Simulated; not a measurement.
# YAlGe: properties at the relaxed cell, part 2 of 2

This session takes YAlGe and sets out to relax it again with other functionals.

DFT PBE, scalar-relativistic, plane waves, PAW. Steps at another level of theory say so in their titles or inputs.

### Step 3. Relaxing with PBE+D3(BJ)

Input file input.yaml:

```yaml
crystal:
  lattice:
    - [2.0323917075, -5.2301019397, 0.0]
    - [2.0323917075, 5.2301019397, 0.0]
    - [0.0, 0.0, 5.7891080375]
  atoms:
    - { symbol: "Y", position: [0.6898957715, 0.3101042285, 0.75] }
    - { symbol: "Y", position: [0.3101042285, 0.6898957715, 0.25] }
    - { symbol: Al, position: [0.0, 0.0, 0.5] }
    - { symbol: Al, position: [0.0, 0.0, 0.0] }
    - { symbol: Ge, position: [0.3947309142, 0.6052690858, 0.75] }
    - { symbol: Ge, position: [0.6052690858, 0.3947309142, 0.25] }
basis:
  ecutwfc: 420
kpoints:
  mp_grid: { grid: [10, 10, 6] }
hamiltonian:
  xc: pbe
  dispersion: d3bj
scf:
  occupations: { method: gaussian, width: 0.1 }
output:
  forces: true
  stress: true
  eigenvalues: true
relax:
  adjacent_minimum: "off"
  f_tol: 0.005
  max_steps: 50
  cell: { stress_tol: 0.05 }
```

Output:

```text
Warning: RAYON_NUM_THREADS=1 ignored (pool sized by the plan → 1); use --threads N
Engine: dft, x86_64-unknown-linux-gnu
Pseudopotentials: kind: paw
Pseudopotential: Y, paw, valence charge 11, recommended cutoff 420 eV (normal), Y.paw
Pseudopotential: Al, paw, valence charge 3, recommended cutoff 420 eV (normal), Al.paw
Pseudopotential: Ge, paw, valence charge 14, recommended cutoff 420 eV (normal), Ge.paw
Functional definition: PBE
  parameter kappa = 0.804
  parameter beta = 0.06672455060314922
  exchange = pbe_x(kappa = kappa, mu = beta*pi^2/3)
  correlation = pbe_c(beta = beta)
Crystal: 6 atoms, lattice volume = 123.072 Å³
Basis set: ecut = 420 eV, 2429 PW (Γ), exchange–correlation on 80×80×80 points (8 copies of the dense FFT grid, shifted against one another)
Bands: 34, of which v1, the nominal top of the filled ones, is band 28 counted from 1 (27 counted from 0)
Symmetry: 8 space group operations
Space group: Cmcm (ITA 63), of the structure as read, at distance tolerance 5.0e-5 Å
k-points: 124 of 600
Non-local potential: Y, projectors of the file, l = 0: 3, l = 1: 2, l = 2: 2, l = 3: 1
Non-local potential: Al, projectors of the file, l = 0: 2, l = 1: 2, l = 2: 1
Non-local potential: Ge, projectors of the file, l = 0: 2, l = 1: 2, l = 2: 3, l = 3: 1
PAW form: soft (Blöchl's): semilocal exchange-correlation on the pseudo side does not see the compensation charge
PAW one-centre angular grid: Y, 590 points (default); XC on 64 Gauss nodes
PAW one-centre angular grid: Al, 110 points (default); XC on 64 Gauss nodes
PAW one-centre angular grid: Ge, 590 points (default); XC on 64 Gauss nodes
Initial density: superposition of atomic densities (neutral atoms: chi_scale 0, normalization atom), corrected by the library's trained network
Initial wavefunctions: pseudopotential atomic-orbital guess
Functional: x = pbe(κ = 0.804, μ = 0.2195149727645171), c = pbe(β = 0.06672455060314922)
SCF iter   1: F=—  HF=-17368.568931 eV  |F-HF|=—  |Δ(HF+E_count)|=         —  Δρ=1.99e-3  dr2=5.21e-3  ethr=1.77e-3  ⟨swp⟩=6.0  Hψ=18078  notcnv=0
preconditioner: auto → Kerker (q_TF=auto, 2.393 Å⁻¹)  [metal: Δε(μ)=0.031 eV  Ē_g=17.966 eV  σ=0.100 eV  W_gap=0.18  n_scr=26 (ndim 8)  ℏωp=24.1 eV  f_vac=0.000  D(μ)=1.73/eV (n_scr^D=4)]
SCF iter   2: F=—  HF=-17368.568779 eV  |F-HF|=—  |Δ(HF+E_count)|=   1.52e-4  Δρ=1.26e-3  dr2=2.31e-3  ethr=9.30e-6  ⟨swp⟩=1.7  Hψ=5836  notcnv=0
SCF iter   3: F=—  HF=-17368.568792 eV  |F-HF|=—  |Δ(HF+E_count)|=   1.32e-5  Δρ=2.35e-4  dr2=4.69e-5  ethr=4.13e-6  ⟨swp⟩=2.3  Hψ=6022  notcnv=0
SCF iter   4: F=—  HF=-17368.568813 eV  |F-HF|=—  |Δ(HF+E_count)|=   2.09e-5  Δρ=1.05e-4  dr2=1.35e-5  ethr=8.38e-8  ⟨swp⟩=2.0  Hψ=7256  notcnv=0
SCF iter   5: F=—  HF=-17368.568814 eV  |F-HF|=—  |Δ(HF+E_count)|=   6.19e-7  Δρ=3.66e-5  dr2=2.16e-6  ethr=2.41e-8  ⟨swp⟩=2.7  Hψ=6378  notcnv=0
SCF iter   6: F=-17368.568814 eV  HF=-17368.568814 eV  |F-HF|=1.81e-8  |Δ(HF+E_count)|=   7.08e-9  Δρ=7.66e-6  dr2=9.07e-8  ethr=1.79e-10  ⟨swp⟩=6.7  Hψ=17798  notcnv=0
SCF 1 converged in 6 iterations: F = -17368.568814 eV  dr2 = 9.07e-8
relax step   1: F+E_penalty+E_count = -17368.56881368 eV  Δ(F+E_penalty+E_count) = +0.000e0 eV  max|allowed force component| = 9.092e-3 eV/Å  Δτ_max = 0.0000 Å  P = -2.992 GPa  Ω = 123.072 Å³  (6 SCF iters, dr2 threshold 1.00e-7 eV, accepted)
Crystal: 6 atoms, lattice volume = 115.457 Å³
Basis set: ecut = 420 eV, 2249 PW (Γ), exchange–correlation on 80×80×80 points (8 copies of the dense FFT grid, shifted against one another)
Initial density: handed on by an earlier stage of this run
Initial wavefunctions: those handed on with the density
iter 1 solved again at ethr=6.05e-5 eV; its pass at ethr=3.10e-3 eV (dr2=3.39e-2 eV) is discarded
SCF iter   1: F=—  HF=-17368.594019 eV  |F-HF|=—  |Δ(HF+E_count)|=         —  Δρ=3.12e-3  dr2=3.40e-2  ethr=6.05e-5  ⟨swp⟩=1.0  Hψ=23948  notcnv=0
preconditioner: auto → Kerker (q_TF=auto, 2.418 Å⁻¹)  [metal: Δε(μ)=0.029 eV  Ē_g=18.017 eV  σ=0.100 eV  W_gap=0.16  n_scr=22 (ndim 8)  ℏωp=24.9 eV  f_vac=0.000  D(μ)=1.76/eV (n_scr^D=8)]
SCF iter   2: F=—  HF=-17368.587773 eV  |F-HF|=—  |Δ(HF+E_count)|=   6.25e-3  Δρ=1.80e-3  dr2=1.13e-2  ethr=6.05e-5  ⟨swp⟩=1.8  Hψ=4393  notcnv=0
SCF iter   3: F=—  HF=-17368.585103 eV  |F-HF|=—  |Δ(HF+E_count)|=   2.67e-3  Δρ=6.57e-4  dr2=5.13e-4  ethr=2.02e-5  ⟨swp⟩=3.0  Hψ=7503  notcnv=0
SCF iter   4: F=—  HF=-17368.584675 eV  |F-HF|=—  |Δ(HF+E_count)|=   4.29e-4  Δρ=2.05e-4  dr2=7.12e-5  ethr=9.16e-7  ⟨swp⟩=2.0  Hψ=7439  notcnv=0
SCF iter   5: F=—  HF=-17368.584722 eV  |F-HF|=—  |Δ(HF+E_count)|=   4.71e-5  Δρ=4.90e-5  dr2=2.09e-6  ethr=1.27e-7  ⟨swp⟩=2.1  Hψ=5587  notcnv=0
SCF iter   6: F=-17368.584721 eV  HF=-17368.584721 eV  |F-HF|=2.48e-8  |Δ(HF+E_count)|=   8.47e-7  Δρ=7.74e-6  dr2=5.55e-8  ethr=1.07e-9  ⟨swp⟩=6.3  Hψ=16508  notcnv=0
the search or the solves at the SCF's close seem to have found levels that the self-consistency loop had missed (the run counts 1). By its estimate they hold under 1e-12 electrons; where the run keeps them, the occupations were computed again with them
SCF 2 converged in 6 iterations: F = -17368.584721 eV  dr2 = 5.55e-8
relax step   2: F+E_penalty+E_count = -17368.58472085 eV  Δ(F+E_penalty+E_count) = -1.591e-2 eV  max|allowed force component| = 1.395e-1 eV/Å  Δτ_max = 0.0213 Å  P = +2.548 GPa  Ω = 115.457 Å³  energy of the carried Pulay correction = +1.423e-3 eV  (6 SCF iters, dr2 threshold 6.00e-7 eV, accepted)
Crystal: 6 atoms, lattice volume = 118.854 Å³
Basis set: ecut = 420 eV, 2333 PW (Γ), exchange–correlation on 80×80×80 points (8 copies of the dense FFT grid, shifted against one another)
iter 1 solved again at ethr=1.61e-5 eV; its pass at ethr=3.10e-3 eV (dr2=9.01e-3 eV) is discarded
SCF iter   1: F=—  HF=-17368.614678 eV  |F-HF|=—  |Δ(HF+E_count)|=         —  Δρ=1.75e-3  dr2=9.04e-3  ethr=1.61e-5  ⟨swp⟩=1.0  Hψ=22493  notcnv=0
preconditioner: auto → Kerker (q_TF=auto, 2.407 Å⁻¹)  [metal: Δε(μ)=0.008 eV  Ē_g=18.061 eV  σ=0.100 eV  W_gap=0.04  n_scr=26 (ndim 8)  ℏωp=24.6 eV  f_vac=0.000  D(μ)=1.69/eV (n_scr^D=4)]
SCF iter   2: F=—  HF=-17368.613076 eV  |F-HF|=—  |Δ(HF+E_count)|=   1.60e-3  Δρ=1.01e-3  dr2=3.05e-3  ethr=1.61e-5  ⟨swp⟩=1.7  Hψ=4376  notcnv=0
SCF iter   3: F=—  HF=-17368.612375 eV  |F-HF|=—  |Δ(HF+E_count)|=   7.01e-4  Δρ=3.44e-4  dr2=1.41e-4  ethr=5.45e-6  ⟨swp⟩=2.6  Hψ=7332  notcnv=0
SCF iter   4: F=—  HF=-17368.612322 eV  |F-HF|=—  |Δ(HF+E_count)|=   5.39e-5  Δρ=1.09e-4  dr2=2.15e-5  ethr=2.52e-7  ⟨swp⟩=2.0  Hψ=7441  notcnv=0
SCF iter   5: F=—  HF=-17368.612316 eV  |F-HF|=—  |Δ(HF+E_count)|=   5.27e-6  Δρ=2.83e-5  dr2=7.32e-7  ethr=3.84e-8  ⟨swp⟩=3.0  Hψ=7542  notcnv=0
SCF iter   6: F=-17368.612316 eV  HF=-17368.612316 eV  |F-HF|=6.02e-9  |Δ(HF+E_count)|=   3.35e-7  Δρ=3.98e-6  dr2=1.69e-8  ethr=1.07e-9  ⟨swp⟩=5.9  Hψ=16180  notcnv=0
SCF 3 converged in 6 iterations: F = -17368.612316 eV  dr2 = 1.69e-8
relax step   3: F+E_penalty+E_count = -17368.61231591 eV  Δ(F+E_penalty+E_count) = -2.760e-2 eV  max|allowed force component| = 1.105e-2 eV/Å  Δτ_max = 0.0200 Å  P = -0.161 GPa  Ω = 118.854 Å³  energy of the carried Pulay correction = +7.775e-4 eV  (6 SCF iters, dr2 threshold 6.00e-7 eV, accepted)
Crystal: 6 atoms, lattice volume = 118.653 Å³
Basis set: ecut = 420 eV, 2325 PW (Γ), exchange–correlation on 80×80×80 points (8 copies of the dense FFT grid, shifted against one another)
iter 1 solved again at ethr=8.86e-8 eV; its pass at ethr=3.10e-3 eV (dr2=4.96e-5 eV) is discarded
SCF iter   1: F=—  HF=-17368.612472 eV  |F-HF|=—  |Δ(HF+E_count)|=         —  Δρ=1.50e-4  dr2=5.03e-5  ethr=8.86e-8  ⟨swp⟩=2.0  Hψ=20395  notcnv=0
preconditioner: auto → Kerker (q_TF=auto, 2.407 Å⁻¹)  [metal: Δε(μ)=0.010 eV  Ē_g=18.028 eV  σ=0.100 eV  W_gap=0.06  n_scr=26 (ndim 8)  ℏωp=24.6 eV  f_vac=0.000  D(μ)=1.71/eV (n_scr^D=4)]
SCF iter   2: F=—  HF=-17368.612529 eV  |F-HF|=—  |Δ(HF+E_count)|=   5.71e-5  Δρ=8.72e-5  dr2=1.71e-5  ethr=8.86e-8  ⟨swp⟩=1.2  Hψ=4261  notcnv=0
SCF iter   3: F=—  HF=-17368.612525 eV  |F-HF|=—  |Δ(HF+E_count)|=   4.07e-6  Δρ=2.01e-5  dr2=4.21e-7  ethr=3.06e-8  ⟨swp⟩=2.4  Hψ=6970  notcnv=0
SCF iter   4: F=-17368.612524 eV  HF=-17368.612524 eV  |F-HF|=3.86e-8  |Δ(HF+E_count)|=   3.78e-7  Δρ=7.72e-6  dr2=8.61e-8  ethr=1.97e-10  ⟨swp⟩=5.1  Hψ=17551  notcnv=0
SCF 4 converged in 4 iterations: F = -17368.612524 eV  dr2 = 8.61e-8
relax step   4: F+E_penalty+E_count = -17368.61252425 eV  Δ(F+E_penalty+E_count) = -2.083e-4 eV  max|allowed force component| = 4.881e-3 eV/Å  Δτ_max = 0.0018 Å  P = -0.016 GPa  Ω = 118.653 Å³  energy of the carried Pulay correction = +8.151e-4 eV  (4 SCF iters, dr2 threshold 1.10e-7 eV, accepted)
Initial wavefunctions: pseudopotential atomic-orbital guess (no wavefunctions were taken with the density)
iter 1 solved again at ethr=5.77e-8 eV; its pass at ethr=3.10e-3 eV (dr2=3.23e-5 eV) is discarded
SCF iter   1: F=—  HF=-17368.611725 eV  |F-HF|=—  |Δ(HF+E_count)|=         —  Δρ=2.25e-5  dr2=1.68e-7  ethr=5.77e-8  ⟨swp⟩=3.1  Hψ=28311  notcnv=0
preconditioner: auto → Kerker (q_TF=auto, 2.407 Å⁻¹)  [metal: Δε(μ)=0.010 eV  Ē_g=18.030 eV  σ=0.100 eV  W_gap=0.06  n_scr=26 (ndim 8)  ℏωp=24.6 eV  f_vac=0.000  D(μ)=1.71/eV (n_scr^D=4)]
SCF iter   2: F=—  HF=-17368.611791 eV  |F-HF|=—  |Δ(HF+E_count)|=   6.59e-5  Δρ=1.54e-5  dr2=1.14e-7  ethr=3.00e-10  ⟨swp⟩=2.0  Hψ=7441  notcnv=0
SCF iter   3: F=—  HF=-17368.611791 eV  |F-HF|=—  |Δ(HF+E_count)|=   1.17e-7  Δρ=6.07e-6  dr2=2.12e-8  ethr=2.04e-10  ⟨swp⟩=3.0  Hψ=7688  notcnv=0
SCF iter   4: F=—  HF=-17368.611791 eV  |F-HF|=—  |Δ(HF+E_count)|=   1.04e-8  Δρ=8.31e-7  dr2=8.70e-10  ethr=3.79e-11  ⟨swp⟩=3.0  Hψ=6792  notcnv=0
SCF iter   5: F=-17368.611791 eV  HF=-17368.611791 eV  |F-HF|=1.46e-11  |Δ(HF+E_count)|=  3.97e-10  Δρ=1.80e-7  dr2=4.90e-11  ethr=1.00e-12  ⟨swp⟩=3.2  Hψ=16565  notcnv=0
SCF 5 converged in 5 iterations: F = -17368.611791 eV  dr2 = 4.90e-11
relax step   5: F+E_penalty+E_count = -17368.61179139 eV  Δ(F+E_penalty+E_count) = +7.329e-4 eV  max|allowed force component| = 4.939e-3 eV/Å  Δτ_max = 0.0000 Å  P = -0.022 GPa  Ω = 118.653 Å³  stress off target by 4.33e-2 GPa  SCF on the basis re-selected at this cell (its energy is not comparable with the rows above)  (5 SCF iters)
basis re-selected at this cell: Δ(F+E_penalty+E_count) = +7.329e-4 eV, ΔP = -0.006 GPa vs the last step (what re-selecting the basis moved, of the pressure what is left beyond the Pulay correction that the steps carried, after the strain that the cell walked since its last selection, with what the two solves' SCF thresholds leave and, on support functions, any second-order correction that the steps lacked; it is no measure of the basis error at this ecutwfc). This SCF's stress stands 4.33e-2 GPa from its target on what of the cell is left free (relax.cell.stress_tol is 5.00e-2 GPa) and its largest allowed force component is 4.94e-3 eV/Å (relax.f_tol is 5.00e-3 eV/Å): within both
SCF converged after 5 iterations
Free energy (F): -17368.611791 eV
Harris-Foulkes:  -17368.611791 eV  (|F-HF|=1.46e-11)
Internal energy: -17368.603267 eV  (E = F + TS)
E sigma→0 (E₀):  -17368.607529 eV
Entropy (-TS):   -0.008525 eV (-1.421 meV/atom)
Fermi energy:    11.067353 eV
--- Per-component energies (eV) ---
  E_band       = -381.316578
  E_kinetic    = 886.708398
  E_local      = -6082.749002  (includes V_loc(G=0)·N_el)
  E_nonlocal   = 956.765992
  E_hartree    = 2594.826723
  E_xc         = -582.231942
  E_vxc        = -592.103908  (∫ρ·V_xc dr)
  E_paw        = -10625.077763  (= ΣΔE_a)
  E_vpaw       = -739.592031  (= ΣTr[D̂ρ^β])
  E_aug_tail   = 0.000602  (compensation charges beyond the density's cutoff)
  E_ewald      = -4514.538906
  E_disp       = -2.307368  (pairwise vdW)
  E_smearing   = -0.008525  (= −TS)
  E_closure    = 0.000000  (closes the sum)
  Σ components = -17368.611791   (vs F -17368.611791, Δ=0.00e0)
--- Forces (eV/Å), atoms counted from 1 ---
  atom   1  Y      0.00000000    -0.00290489    -0.00000000
  atom   2  Y     -0.00000000     0.00290489     0.00000000
  atom   3  Al    -0.00000000     0.00000000     0.00000000
  atom   4  Al    -0.00000000     0.00000000    -0.00000000
  atom   5  Ge     0.00000000    -0.00493881     0.00000000
  atom   6  Ge    -0.00000000     0.00493881    -0.00000000
  max |Σ_I F_I| component: 1.14e-29 eV/Å
--- Stress (GPa, compression-positive) ---
       -0.032745       0.000000       0.000000
        0.000000      -0.043303      -0.000000
        0.000000      -0.000000       0.010410
  P = ⅓ Tr σ = -0.0219 GPa (-0.219 kbar)
--- Band table (eV; the first three rows and the last of 124) ---
  k-point 0: bands = ["-31.2420", "-31.2105", "-13.0376", "-13.0247", "-13.0245", "-13.0229", "-13.0170", "-13.0135", "-12.9902", "-12.9864", "-12.9786", "-12.9712", "-11.4389", "-11.3497", "-11.3458", "-11.2422", "-11.1682", "-11.1415", "0.0552", "2.2739", "5.9950", "7.4590", "8.3574", "8.6644", "9.1968", "9.3274", "9.3836", "10.3141", "11.8629", "12.2621", "13.3551", "13.3793", "13.9538", "14.1321"]
  k-point 1: bands = ["-31.2399", "-31.2126", "-13.0380", "-13.0264", "-13.0253", "-13.0235", "-13.0162", "-13.0134", "-12.9893", "-12.9855", "-12.9804", "-12.9708", "-11.4337", "-11.3588", "-11.3334", "-11.2353", "-11.1780", "-11.1481", "0.1771", "2.0827", "6.0993", "7.5802", "8.4190", "8.5855", "8.8798", "9.2277", "10.0184", "10.0389", "11.8134", "12.4296", "13.0158", "13.4574", "13.6863", "13.8300"]
  k-point 2: bands = ["-31.2341", "-31.2183", "-13.0380", "-13.0312", "-13.0260", "-13.0248", "-13.0148", "-13.0133", "-12.9879", "-12.9835", "-12.9818", "-12.9720", "-11.4212", "-11.3801", "-11.2982", "-11.2165", "-11.2068", "-11.1662", "0.5229", "1.6057", "6.4417", "7.6444", "8.1127", "8.6151", "8.9310", "9.4629", "9.5847", "10.3887", "11.9608", "12.1492", "12.8128", "12.9058", "13.3564", "14.3891"]
  k-point 123: bands = ["-31.2260", "-31.2260", "-13.0347", "-13.0347", "-13.0199", "-13.0199", "-13.0159", "-13.0159", "-12.9908", "-12.9908", "-12.9764", "-12.9764", "-11.4350", "-11.4350", "-11.2303", "-11.2303", "-11.1980", "-11.1980", "1.5017", "1.5017", "5.4221", "5.4221", "9.2628", "9.2628", "9.5652", "9.5652", "10.6871", "10.6871", "12.3388", "12.3388", "12.4007", "12.4007", "13.1592", "13.1592"]
--- Relaxed structure (4 steps of the walk, 4 accepted, 1 SCFs on fresh bases) ---
  F+E_penalty+E_count = -17368.61179139 eV   max|allowed force component| = 4.939e-3 eV/Å   (the final SCF, on the basis selected at the relaxed cell)
  cell:  # Å, volume = 118.6532 Å³
    - [2.008467989998267, -5.166018973298051, 0.0]
    - [2.008467989998267, 5.166018973298051, 0.0]
    - [0.0, 0.0, 5.717793764552949]
  atoms:
    - { symbol: Y, position: [0.6905558275917587, 0.3094441724082413, 0.75] }
    - { symbol: Y, position: [0.3094441724082413, 0.6905558275917587, 0.25000000000000006] }
    - { symbol: Al, position: [-5.873511053499271e-20, 5.87351105349928e-20, 0.5000000000000001] }
    - { symbol: Al, position: [-5.873511053499266e-20, 5.873511053499285e-20, -9.529942754776702e-37] }
    - { symbol: Ge, position: [0.39477634620524, 0.6052236537947602, 0.75] }
    - { symbol: Ge, position: [0.6052236537947602, 0.39477634620524, 0.25000000000000006] }
```

Run time: 74 s. Hardware: 1 thread of an x86-64 CPU, shared host; peak memory 0.75 GiB.

Step by step:

| step | E - E(step 1) (eV/cell) | largest force component (eV/Å) | pressure (GPa) | volume (Å³) |
| --- | --- | --- | --- | --- |
| 1 | 0.0000 | 0.0091 | -2.99 | 123.07 |
| 2 | -0.0159 | 0.1395 | 2.55 | 115.46 |
| 3 | -0.0435 | 0.0110 | -0.16 | 118.85 |
| 4 | -0.0437 | 0.0049 | -0.02 | 118.65 |
| 5 | -0.0430 | 0.0049 | -0.02 | 118.65 |

Step 1 is the start. Step 5 repeats the geometry before it on a plane-wave basis chosen anew for that cell, so its energy need not be comparable with the rows above.

Lengths and angles in the start's conventional setting:

|  | before | after | change |
| --- | --- | --- | --- |
| a (Å) | 4.065 | 4.017 | -1.2 % |
| b (Å) | 10.460 | 10.332 | -1.2 % |
| c (Å) | 5.789 | 5.718 | -1.2 % |
| volume (Å³/atom) | 20.51 | 19.78 | -3.6 % |
| shortest distance (Å) | 2.727 | 2.694 | -1.2 % |
| space group (0.01 Å) | Cmcm | Cmcm | same |

Forces and stress were held to the start's 8 operations: a distortion of lower symmetry was not tested.

### Step 4. Relaxed cells side by side

Lengths are those of the vectors of the cell that was run.

| functional | a (Å) | b (Å) | c (Å) | volume (Å³/atom) | against the listed cell | gap on the mesh (eV) |
| --- | --- | --- | --- | --- | --- | --- |
| PBE | 5.611 | 5.611 | 5.789 | 20.51 | +1.0 % | 0.00 |
| PBEsol | 5.539 | 5.539 | 5.726 | 19.81 | -2.5 % | 0.00 |
| PBE+D3(BJ) | 5.543 | 5.543 | 5.718 | 19.78 | -2.6 % | 0.00 |

### Step 5. What this shows

What follows sums up all 2 parts.

The volumes rise in the order PBE+D3(BJ), PBEsol, PBE, over 3.7 %. PBE comes nearest to the reported cell (+1.0 %).
